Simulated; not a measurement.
# HfB(111) (Fm-3m bulk, slab 13 Å thick): what a tunnelling microscope would see, part 2 of 2

Aim: relax HfB(111) (Fm-3m bulk, slab 13 Å thick), then simulate its STM images at several biases.

DFT PBE, scalar-relativistic, plane waves, PAW.

## (3) Densities by energy window

The windows are in eV from the zero of bias; a denser mesh resolves them.

input.yaml reads:

```yaml
crystal:
  lattice:
    - [3.26683333, 0.0, 0.0]
    - [-1.63341666, 2.82916065, 0.0]
    - [0.0, 0.0, 29.0031122337]
  atoms:
    - { symbol: Hf, position: [0.333333333, 0.6666666671, 0.2930719963] }
    - { symbol: B, position: [0.6666666659, 0.333333333, 0.3390559971] }
    - { symbol: Hf, position: [0.0, 0.0, 0.3850399979] }
    - { symbol: B, position: [0.333333333, 0.6666666671, 0.4310239988] }
    - { symbol: Hf, position: [0.6666666659, 0.333333333, 0.4770079996] }
    - { symbol: B, position: [0.0, 0.0, 0.5287929647] }
    - { symbol: Hf, position: [0.333333333, 0.6666666671, 0.5789723989] }
    - { symbol: B, position: [0.6666666659, 0.333333333, 0.6294855145] }
    - { symbol: Hf, position: [0.0, 0.0, 0.6772820178] }
    - { symbol: B, position: [0.333333333, 0.6666666671, 0.7293695529] }
basis:
  ecutwfc: 420.0
  fft_grid_basis: typed
kpoints:
  mp_grid: { grid: [21, 21, 1] }
hamiltonian:
  xc: pbe
  pseudopotentials: { kind: paw }
scf:
  occupations: { method: gaussian, width: 0.1 }
output:
  forces: true
  eigenvalues: true
  band_densities:
    - { e_range: [-2.0, -1.0] }
    - { e_range: [-1.0, -0.5] }
    - { e_range: [-0.5, -0.25] }
    - { e_range: [-0.25, 0.0] }
    - { e_range: [0.0, 0.25] }
    - { e_range: [0.25, 0.5] }
    - { e_range: [0.5, 1.0] }
    - { e_range: [1.0, 1.5] }
  band_residual_tolerance: 1.0e-05
  write_potential: true
  elf: true
  write_density: true
  volumetric_format: npy
efield:
  axis: 3
  dipole_correction: true
  ramp_width: 0.04
checkpoint:
  read: start.run
  write: ck
  compress: false
  write_wavefunctions: false
  write_every: 100000
```

Started as:

```console
> dft run input.yaml --threads 1 --pin off --max-ram 2211MiB --backend cpu --events-out ev --progress --plain --runs-dir out
```

What it wrote:

```text
Warning: RAYON_NUM_THREADS=1 ignored (pool sized by the plan → 1); use --threads N
Engine: dft, aarch64-unknown-linux-gnu
Pseudopotentials: kind: paw
Pseudopotential: Hf, paw, valence charge 26, recommended cutoff 420 eV (normal), Hf.paw
Pseudopotential: B, paw, valence charge 3, recommended cutoff 420 eV (normal), B.paw
Functional definition: PBE
  parameter kappa = 0.804
  parameter beta = 0.06672455060314922
  exchange = pbe_x(kappa = kappa, mu = beta*pi^2/3)
  correlation = pbe_c(beta = beta)
Crystal: 10 atoms, lattice volume = 268.058 Å³
Basis set: ecut = 420 eV, 5329 PW (Γ), exchange–correlation on 48×48×400 points (8 copies of the dense FFT grid, shifted against one another)
Bands: 87, of which v1, the nominal top of the filled ones, is band 73 counted from 1 (72 counted from 0)
Symmetry: 6 space group operations
Space group: P3m1 (ITA 156), of the structure as read, at distance tolerance 6.4e-5 Å
k-points: 48 of 441 (time reversal used)
Non-local potential: Hf, projectors of the file, l = 0: 3, l = 1: 2, l = 2: 2, l = 3: 3
Non-local potential: B, projectors of the file, l = 0: 2, l = 1: 2, l = 2: 1
PAW form: soft (Blöchl's): semilocal exchange-correlation on the pseudo side does not see the compensation charge
PAW one-centre angular grid: Hf, 590 points (default); XC on 64 Gauss nodes
PAW one-centre angular grid: B, 110 points (default); XC on 64 Gauss nodes
Initial density: read from a saved state, or passed on in memory by an earlier SCF of this step, an earlier step, the calling program or the single point that the run made first
Stability of the state it starts from, as read at its close in the unpolarized treatment: not read negative (Ritz values of 1 − χ₀K, real part plus size of imaginary part, from 1.1 to 1.2, by its mixing steps under the symmetry group of the SCF that read it)
Initial wavefunctions: pseudopotential atomic-orbital guess
Functional: x = pbe(κ = 0.804, μ = 0.2195149727645171), c = pbe(β = 0.06672455060314922)
iter 1 solved again at ethr=7.44e-6 eV; its pass at ethr=3.10e-3 eV (dr2=1.08e-2 eV) is discarded
SCF iter   1: F=—  HF=-79385.618965 eV  |F-HF|=—  |Δ(HF+E_count)|=         —  Δρ=4.24e-4  dr2=6.64e-3  ethr=7.44e-6  p=-0.061 e·Å  D=-4.14e-2 V/Å  ΔV_dip=1.20 eV  dr2_dipole=6.25e-6  V_vac-E_F(+/−)=5.49/4.29 eV  ⟨swp⟩=3.0  Hψ=23409  notcnv=0
efield: sawtooth ramp at fractional position 0.9800 (handed on by an earlier solve), width 0.0400; the density the first Hamiltonian is built on has a dipole p = -0.061 e·Å; the dipole correction subtracts the counter field D = -4.14e-2 V/Å, which shifts the + side's vacuum level by +1.20 eV against the − side's; the planar-averaged density in the ramp window peaks in size at 3.9e-7 e/Å³
preconditioner: auto → LDOS  [metal: Δε(μ)=0.010 eV  Ē_g=15.996 eV  σ=0.100 eV  W_gap=0.06  n_scr=76 (ndim 8)  ℏωp=26.4 eV  f_vac=0.459  D(μ)=6.85/eV (n_scr^D=18)  β→1.0]
SCF iter   2: F=—  HF=-79385.618679 eV  |F-HF|=—  |Δ(HF+E_count)|=   2.86e-4  Δρ=1.44e-4  dr2=2.66e-4  ethr=4.58e-6  p=-0.062 e·Å  D=-4.21e-2 V/Å  ΔV_dip=1.22 eV  dr2_dipole=1.11e-4  V_vac-E_F(+/−)=5.48/4.26 eV  ⟨swp⟩=1.4  Hψ=4211  notcnv=0
SCF iter   3: F=—  HF=-79385.618705 eV  |F-HF|=—  |Δ(HF+E_count)|=   2.58e-5  Δρ=4.45e-5  dr2=1.81e-5  ethr=1.83e-7  p=-0.063 e·Å  D=-4.22e-2 V/Å  ΔV_dip=1.22 eV  dr2_dipole=2.04e-6  V_vac-E_F(+/−)=5.48/4.26 eV  ⟨swp⟩=2.2  Hψ=6108  notcnv=0
SCF iter   4: F=—  HF=-79385.618390 eV  |F-HF|=—  |Δ(HF+E_count)|=   3.15e-4  Δρ=1.95e-5  dr2=2.97e-6  ethr=1.25e-8  p=-0.063 e·Å  D=-4.23e-2 V/Å  ΔV_dip=1.23 eV  dr2_dipole=6.48e-7  V_vac-E_F(+/−)=5.48/4.25 eV  ⟨swp⟩=2.3  Hψ=8062  notcnv=0
SCF iter   5: F=—  HF=-79385.618390 eV  |F-HF|=—  |Δ(HF+E_count)|=   3.86e-8  Δρ=1.30e-5  dr2=2.36e-6  ethr=2.05e-9  p=-0.063 e·Å  D=-4.24e-2 V/Å  ΔV_dip=1.23 eV  dr2_dipole=4.74e-7  V_vac-E_F(+/−)=5.48/4.25 eV  ⟨swp⟩=2.7  Hψ=8347  notcnv=0
SCF iter   6: F=—  HF=-79385.618390 eV  |F-HF|=—  |Δ(HF+E_count)|=   1.53e-7  Δρ=5.63e-6  dr2=3.39e-7  ethr=1.62e-9  p=-0.063 e·Å  D=-4.24e-2 V/Å  ΔV_dip=1.23 eV  dr2_dipole=5.38e-9  V_vac-E_F(+/−)=5.48/4.25 eV  ⟨swp⟩=2.1  Hψ=7261  notcnv=0
SCF iter   7: F=—  HF=-79385.618390 eV  |F-HF|=—  |Δ(HF+E_count)|=   2.74e-8  Δρ=2.58e-6  dr2=2.31e-7  ethr=6.90e-11  p=-0.063 e·Å  D=-4.25e-2 V/Å  ΔV_dip=1.23 eV  dr2_dipole=1.29e-7  V_vac-E_F(+/−)=5.48/4.25 eV  ⟨swp⟩=23.7  Hψ=48091  notcnv=0
SCF iter   8: F=-79385.618390 eV  HF=-79385.618390 eV  |F-HF|=3.47e-8  |Δ(HF+E_count)|=   5.50e-9  Δρ=1.01e-6  dr2=2.56e-8  ethr=6.90e-11  p=-0.063 e·Å  D=-4.25e-2 V/Å  ΔV_dip=1.23 eV  dr2_dipole=1.37e-8  V_vac-E_F(+/−)=5.48/4.25 eV  ⟨swp⟩=14.9  Hψ=38567  notcnv=0
SCF 1 converged in 8 iterations: F = -79385.618390 eV  dr2 = 2.56e-8
WARN: The output density's exchange-correlation potential varies sharply where the density is thin. Do not read a vacuum level from v_tot or v_xc, or from such a field of the output density. On a cell that repeats whose density bears no net charge and no dipole along the vacuum's axis use v_es (v_loc + v_h of the components); under efield.dipole_correction with no amplitude use v_es + v_field, which holds any external_charges[].barrier, or the levels of the report's work_function block, which leave it out; under a non-zero efield.amplitude the vacuum is tilted and has no level; on a cell that repeats and bears such a dipole with no correction it is tilted too, and efield.dipole_correction with no amplitude gives each side of its ramp a level where efield: is served; in a cell that repeats whose density bears a net charge (total_charge, or a fill off its count) it is curved and has none; of a slab under crystal.periodic whose density bears no net charge use v_es, which has a level on each side, short of where the two are joined; of another it falls or rises all the way out and has none; of a slab beside external_charges read slab_vacuum_level instead, which it has where they leave it neutral. The grid or the basis barely resolves most such structure, and the values can differ between equally converged runs; as a rule a tighter scf.convergence.dr2_threshold does not remove it. Where the density itself ripples (under the LDA too) a higher basis.ecutwfc lessens it. The files hold the spikes' plane waves up to the density's cutoff. Files: v_tot_of_output_density and the like, and their columns of v_z.tsv (output.write_potential); v_xc_of_output_density and the like, and their columns of v_comp_z.tsv (output.write_potential_components). Measured: with its Gaussian average of σ = 0.25 Å subtracted twice, the exchange-correlation potential is over 0.1 eV at 2 of the grid points where the equally averaged density (valence and model cores) is under 1e-3 e/Å³, and 0.123 eV at the most among them, at an averaged density of 1.4e-8 e/Å³. The input density's (outcome.potential() and, of a run that writes arrays, v_tot and v_xc) is over 0.1 eV, so measured, at 1 points of its own thin density, 0.114 eV at the most. See output.write_potential in the manual, Limitations
SCF converged after 8 iterations
Free energy (F): -79385.618390 eV
Harris-Foulkes:  -79385.618390 eV  (|F-HF|=3.47e-8)
Internal energy: -79385.584215 eV  (E = F + TS)
E sigma→0 (E₀):  -79385.601303 eV
Entropy (-TS):   -0.034175 eV (-3.417 meV/atom)
Fermi energy:    6.811791 eV
Dipole field:    D = -0.042337 V/Å  (p = -0.062717 e·Å, saw-weighted, corrected)
Work function:   Φ+ = 5.4778 eV   Φ− = 4.2499 eV
Levels:          The Fermi level and band energies are counted from a zero that moves with the ramp; work functions are not
--- Per-component energies (eV) ---
  E_band       = -1338.385953
  E_kinetic    = 2362.356143
  E_local      = -298092.235443  (includes V_loc(G=0)·N_el)
  E_nonlocal   = -6151.590724
  E_hartree    = 147490.739456
  E_xc         = -1662.681124
  E_vxc        = -1524.159941  (∫ρ·V_xc dr)
  E_paw        = -35036.741402  (= ΣΔE_a)
  E_vpaw       = 7088.017302  (= ΣTr[D̂ρ^β])
  E_aug_tail   = -0.000020  (compensation charges beyond the density's cutoff)
  E_efield     = 0.001328  (sawtooth field / dipole correction)
  E_vefield    = -2.245733  (∫n·V_field dr)
  E_ewald      = 111704.567570
  E_smearing   = -0.034175  (= −TS)
  E_closure    = -0.000000  (closes the sum)
  Σ components = -79385.618390   (vs F -79385.618390, Δ=0.00e0)
--- Forces (eV/Å), atoms counted from 1 ---
  atom   1  Hf    -0.00000000     0.00000000    -0.05202308
  atom   2  B      0.00000000    -0.00000000    -1.56422553
  atom   3  Hf    -0.00000000     0.00000000    -0.09316679
  atom   4  B      0.00000000     0.00000000     0.03790643
  atom   5  Hf    -0.00000000     0.00000000     1.66743021
  atom   6  B     -0.00000000     0.00000000    -0.02470014
  atom   7  Hf     0.00000000    -0.00000000     0.02959385
  atom   8  B      0.00000000     0.00000000    -0.02631564
  atom   9  Hf    -0.00000000     0.00000000     0.05423400
  atom  10  B     -0.00000000     0.00000000    -0.02879446
  max |Σ_I F_I| component: 6.11e-5 eV/Å
--- Band table (eV; the first three rows and the last of 48) ---
  k-point 0: bands = ["-54.8668", "-53.8052", "-53.5251", "-53.4088", "-53.2339", "-23.7101", "-23.2997", "-23.2997", "-22.6648", "-22.4160", "-22.3103", "-22.3103", "-22.2530", "-22.0262", "-22.0262", "-21.9743", "-21.9338", "-21.9338", "-21.7945", "-21.7945", "-4.8713", "-4.8350", "-4.8348", "-4.8348", "-4.8294", "-4.8294", "-4.7576", "-3.8185", "-3.7921", "-3.7851", "-3.7851", "-3.7580", "-3.7580", "-3.7277", "-3.5359", "-3.5114", "-3.4978", "-3.4978", "-3.4749", "-3.4749", "-3.4483", "-3.4222", "-3.3920", "-3.3810", "-3.3810", "-3.3551", "-3.3551", "-3.3268", "-3.2568", "-3.2152", "-3.2087", "-3.2087", "-3.1770", "-3.1770", "-3.1513", "-2.5453", "-2.0528", "-1.2038", "-0.0923", "1.0712", "2.2215", "3.6916", "5.0233", "5.6248", "5.6248", "6.1112", "6.3102", "6.3102", "6.6166", "6.9323", "6.9323", "7.8915", "7.9566", "7.9566", "8.7638", "8.7638", "9.0566", "9.8741", "9.8741", "10.0530", "10.0530", "10.4204", "10.4204", "10.7412", "10.7800", "11.2986", "11.2986"]
  k-point 1: bands = ["-54.8662", "-53.8046", "-53.5245", "-53.4082", "-53.2333", "-23.7082", "-23.3111", "-23.3023", "-22.6622", "-22.4132", "-22.3229", "-22.3131", "-22.2513", "-22.0381", "-22.0290", "-21.9784", "-21.9415", "-21.9368", "-21.8065", "-21.7971", "-4.8706", "-4.8353", "-4.8344", "-4.8338", "-4.8299", "-4.8295", "-4.7587", "-3.8173", "-3.7915", "-3.7854", "-3.7845", "-3.7587", "-3.7581", "-3.7289", "-3.5347", "-3.5109", "-3.4981", "-3.4972", "-3.4756", "-3.4750", "-3.4496", "-3.4209", "-3.3914", "-3.3813", "-3.3804", "-3.3559", "-3.3553", "-3.3281", "-3.2554", "-3.2147", "-3.2091", "-3.2080", "-3.1779", "-3.1772", "-3.1526", "-2.4897", "-2.0004", "-1.1578", "-0.0530", "1.1030", "2.2496", "3.6926", "4.9747", "5.6250", "5.6529", "6.0811", "6.2586", "6.3364", "6.6329", "6.8549", "6.9479", "7.7398", "7.9108", "7.9629", "8.6116", "8.7993", "9.0950", "9.4592", "9.5308", "9.9739", "10.1493", "10.4686", "10.5490", "10.7974", "10.9725", "11.3284", "11.3844"]
  k-point 2: bands = ["-54.8644", "-53.8027", "-53.5226", "-53.4062", "-53.2314", "-23.7029", "-23.3441", "-23.3099", "-22.6544", "-22.4062", "-22.3575", "-22.3211", "-22.2477", "-22.0723", "-22.0370", "-22.0006", "-21.9539", "-21.9454", "-21.8411", "-21.8047", "-4.8689", "-4.8358", "-4.8334", "-4.8330", "-4.8295", "-4.8295", "-4.7621", "-3.8137", "-3.7902", "-3.7859", "-3.7827", "-3.7608", "-3.7586", "-3.7325", "-3.5311", "-3.5094", "-3.4989", "-3.4955", "-3.4777", "-3.4755", "-3.4531", "-3.4171", "-3.3899", "-3.3821", "-3.3785", "-3.3580", "-3.3557", "-3.3318", "-3.2513", "-3.2133", "-3.2098", "-3.2061", "-3.1802", "-3.1777", "-3.1565", "-2.3257", "-1.8462", "-1.0238", "0.0584", "1.1809", "2.3434", "3.7008", "4.8560", "5.6010", "5.7314", "5.9656", "6.1519", "6.4079", "6.5794", "6.7566", "6.9844", "7.2967", "7.8590", "7.9602", "8.2504", "8.8307", "8.8836", "9.1736", "9.1998", "9.6573", "10.0636", "10.3966", "10.7587", "10.9425", "11.1200", "11.4395", "11.4588"]
  k-point 47: bands = ["-54.8354", "-53.7725", "-53.4926", "-53.3751", "-53.2006", "-23.6529", "-23.6355", "-23.6145", "-22.6813", "-22.6779", "-22.5423", "-22.3946", "-22.3734", "-22.3449", "-22.3191", "-22.2622", "-22.2117", "-22.1497", "-22.0551", "-21.9756", "-4.8492", "-4.8484", "-4.8408", "-4.8298", "-4.8202", "-4.8153", "-4.7771", "-3.7891", "-3.7811", "-3.7810", "-3.7747", "-3.7745", "-3.7627", "-3.7465", "-3.5093", "-3.4978", "-3.4961", "-3.4893", "-3.4884", "-3.4825", "-3.4656", "-3.3900", "-3.3795", "-3.3760", "-3.3722", "-3.3680", "-3.3609", "-3.3468", "-3.2174", "-3.2041", "-3.2014", "-3.1974", "-3.1969", "-3.1837", "-3.1743", "1.0733", "1.3896", "1.5446", "1.5572", "1.8810", "3.4971", "3.8452", "3.9272", "4.1457", "4.3293", "5.0855", "5.2597", "5.3350", "5.3428", "5.6140", "5.9179", "6.0161", "6.1875", "6.7161", "6.9615", "7.6178", "7.6379", "10.3498", "11.0020", "11.0056", "11.1787", "11.5931", "11.8391", "11.8575", "12.1815", "12.5118", "12.5834"]
--- Band densities, each state counted as filled ---
  window                                       electrons  max residual (eV)  cut levels
  e_range: [-2, -1]                             9.582766             3.5e-9           0
  e_range: [-1, -0.5]                           4.340136             3.5e-9           0
  e_range: [-0.5, -0.25]                        1.850340             3.5e-9           0
  e_range: [-0.25, 0]                           1.809524             4.7e-9           0
  e_range: [0, 0.25]                            2.113379             3.3e-6           0
  e_range: [0.25, 0.5]                          1.142857             3.2e-6           0
  e_range: [0.5, 1]                             1.841270             3.3e-6           0
  e_range: [1, 1.5]                             2.108844             3.5e-6           0
```

Wall time 7.2 min (1 thread of Arm Neoverse N1, shared host); peak memory 0.98 GiB.

Read from this run: work function 5.48 eV (top face), 4.25 eV (bottom face); dipole along +c -0.063 e·Å per cell.

band_densities.tsv:

```
# window	n_electrons	max_residual_ev	n_cut_levels
# fermi_ev = 6.811791
# range_zeros_ev = 6.811791
# range_zeros_ev: from where a range's energies are measured, in spin up and in spin down where the run solves two channels
e_range_-2_-1	9.582766	3.462e-9	0
e_range_-1_-0.5	4.340136	3.464e-9	0
e_range_-0.5_-0.25	1.850340	3.500e-9	0
e_range_-0.25_0	1.809524	4.666e-9	0
e_range_0_0.25	2.113379	3.279e-6	0
e_range_0.25_0.5	1.142857	3.180e-6	0
e_range_0.5_1	1.841270	3.302e-6	0
e_range_1_1.5	2.108844	3.468e-6	0
```

## (4) STM images

Tersoff–Hamann simulation (s-wave tip); biases are sample biases.

Images at several biases, each described by its contrast.

```csv
bias,set point (e/Å³),corrugation,brightest over
−2.00 V,6.7 × 10⁻⁴,26 pm,top B atoms
−1.00 V,4.2 × 10⁻⁴,41 pm,top B atoms
−0.50 V,2.4 × 10⁻⁴,46 pm,top B atoms
−0.25 V,1.4 × 10⁻⁴,61 pm,top B atoms
+0.25 V,1.1 × 10⁻⁴,84 pm,top B atoms
+0.50 V,1.7 × 10⁻⁴,70 pm,top B atoms
+1.00 V,3.9 × 10⁻⁴,86 pm,top B atoms
+1.50 V,7.3 × 10⁻⁴,79 pm,top B atoms
```

The slab has states at the Fermi level, though not all of them need reach the top face. Its work function (top face) is 5.48 eV.

Constant-current image at a set point of 3.5 × 10⁻⁵ e/Å³, bias −0.25 V (filled states), over one surface cell. Columns run along a, rows up along b; exposed atoms at B (0.33, 0.67), Hf (1.00, 1.00), B (0.67, 0.33).

Ten even steps from '0' (0.00 pm) to '9' (38.12 pm):
```
8888888888888888
8888888888888888
8889999999988888
7889999999887777
7889999998877667
7889999988765556
6889999886544445
6889998865432345
6889988653211235
7889887542000245
7888876431001346
7888775421012457
8888765432234567
8888765443445678
8888776555567788
8888777666777888
```

The brightest spots lie over the top B atoms, with weaker maxima over the Hf atoms about 1.5 Å below the slab's top atoms; the darkest points are over the B atoms about 2.9 Å below the slab's top atoms. The corrugation is 38 pm at a mean tip height of 3.0 Å.

Constant-current image at a set point of 4.2 × 10⁻⁷ e/Å³, bias +0.25 V (empty states), over one surface cell. Columns run along a, rows up along b; exposed atoms at B (0.33, 0.67), Hf (1.00, 1.00), B (0.67, 0.33).

Values in pm, 16 rows by 16 columns:
```
13.67 13.70 13.76 13.84 13.92 14.00 14.06 14.10 14.10 14.06 14.00 13.92 13.84 13.76 13.70 13.67
13.44 13.76 14.24 14.80 15.35 15.80 16.10 16.20 16.10 15.80 15.35 14.80 14.24 13.76 13.44 13.32
13.08 13.84 14.80 15.80 16.69 17.36 17.71 17.71 17.36 16.69 15.80 14.80 13.84 13.08 12.66 12.66
12.66 13.92 15.35 16.69 17.78 18.49 18.73 18.49 17.78 16.69 15.35 13.92 12.66 11.78 11.46 11.78
12.23 14.00 15.80 17.36 18.49 19.08 19.08 18.49 17.36 15.80 14.00 12.23 10.78  9.97  9.97 10.78
11.86 14.06 16.10 17.71 18.73 19.08 18.73 17.71 16.10 14.06 11.86  9.83  8.39  7.86  8.39  9.83
11.61 14.10 16.20 17.71 18.49 18.49 17.71 16.20 14.10 11.61  9.08  6.97  5.75  5.75  6.97  9.08
11.52 14.10 16.10 17.36 17.78 17.36 16.10 14.10 11.52  8.67  5.97  4.01  3.28  4.01  5.97  8.67
11.61 14.06 15.80 16.69 16.69 15.80 14.06 11.61  8.67  5.62  3.02  1.49  1.49  3.02  5.62  8.67
11.86 14.00 15.35 15.80 15.35 14.00 11.86  9.08  5.97  3.02  0.82  0.00  0.82  3.02  5.97  9.08
12.23 13.92 14.80 14.80 13.92 12.23  9.83  6.97  4.01  1.49  0.00  0.00  1.49  4.01  6.97  9.83
12.66 13.84 14.24 13.84 12.66 10.78  8.39  5.75  3.28  1.49  0.82  1.49  3.28  5.75  8.39 10.78
13.08 13.76 13.76 13.08 11.78  9.97  7.86  5.75  4.01  3.02  3.02  4.01  5.75  7.86  9.97 11.78
13.44 13.70 13.44 12.66 11.46  9.97  8.39  6.97  5.97  5.62  5.97  6.97  8.39  9.97 11.46 12.66
13.67 13.67 13.32 12.66 11.78 10.78  9.83  9.08  8.67  8.67  9.08  9.83 10.78 11.78 12.66 13.32
13.75 13.67 13.44 13.08 12.66 12.23 11.86 11.61 11.52 11.61 11.86 12.23 12.66 13.08 13.44 13.67
```

The brightest spots lie over the top B atoms; the darkest points are over the B atoms about 2.9 Å below the slab's top atoms. The corrugation is 19 pm at a mean tip height of 4.5 Å.

## (5) Decay, spin and depth

Decay of the current with height.

Near 4 Å the plane average falls as exp(−2.78 z/Å), a factor of 16 per ångström, which gives an apparent barrier of 7.4 eV (0.952 eV Å² times the slope squared). The vacuum level lies 5.48 eV above zero bias.

Shares of each window's states by atomic plane (%), top plane first:

| window (eV) | states | 1 B | 2 Hf | 3 B | 4 Hf | 5 B | 6 Hf | 7 B | 8 Hf |
| --- | --- | --- | --- | --- | --- | --- | --- | --- | --- |
| -2 to -1 | 9.58 | 7 | 8 | 10 | 9 | 10 | 10 | 12 | 10 |
| -1 to -0.5 | 4.34 | 10 | 9 | 11 | 10 | 12 | 11 | 11 | 9 |
| -0.5 to -0.25 | 1.85 | 9 | 11 | 16 | 12 | 12 | 8 | 9 | 6 |
| -0.25 to +0 | 1.81 | 19 | 11 | 15 | 9 | 7 | 6 | 6 | 4 |
| +0 to +0.25 | 2.11 | 14 | 8 | 6 | 4 | 7 | 7 | 7 | 5 |
| +0.25 to +0.5 | 1.14 | 12 | 7 | 5 | 6 | 8 | 7 | 5 | 4 |
| +0.5 to +1 | 1.84 | 23 | 9 | 5 | 7 | 9 | 5 | 7 | 6 |
| +1 to +1.5 | 2.11 | 26 | 9 | 5 | 6 | 9 | 6 | 8 | 7 |

## (6) Results

This closing draws on all 2 parts.

```
                            quantity         value
             work function, top face       5.48 eV
         gap of the slab on its mesh  none (metal)
corrugation at −0.25 V, tip 3.0 Å up         38 pm
corrugation at +0.25 V, tip 4.5 Å up         19 pm
```

What this shows: At −0.25 V the brightest spots lie over the top B atoms, with weaker maxima over the Hf atoms about 1.5 Å below the slab's top atoms; the darkest points are over the B atoms about 2.9 Å below the slab's top atoms. At +0.25 V the brightest spots lie over the top B atoms; the darkest points are over the B atoms about 2.9 Å below the slab's top atoms. A real tip's own states and forces would change the contrast.
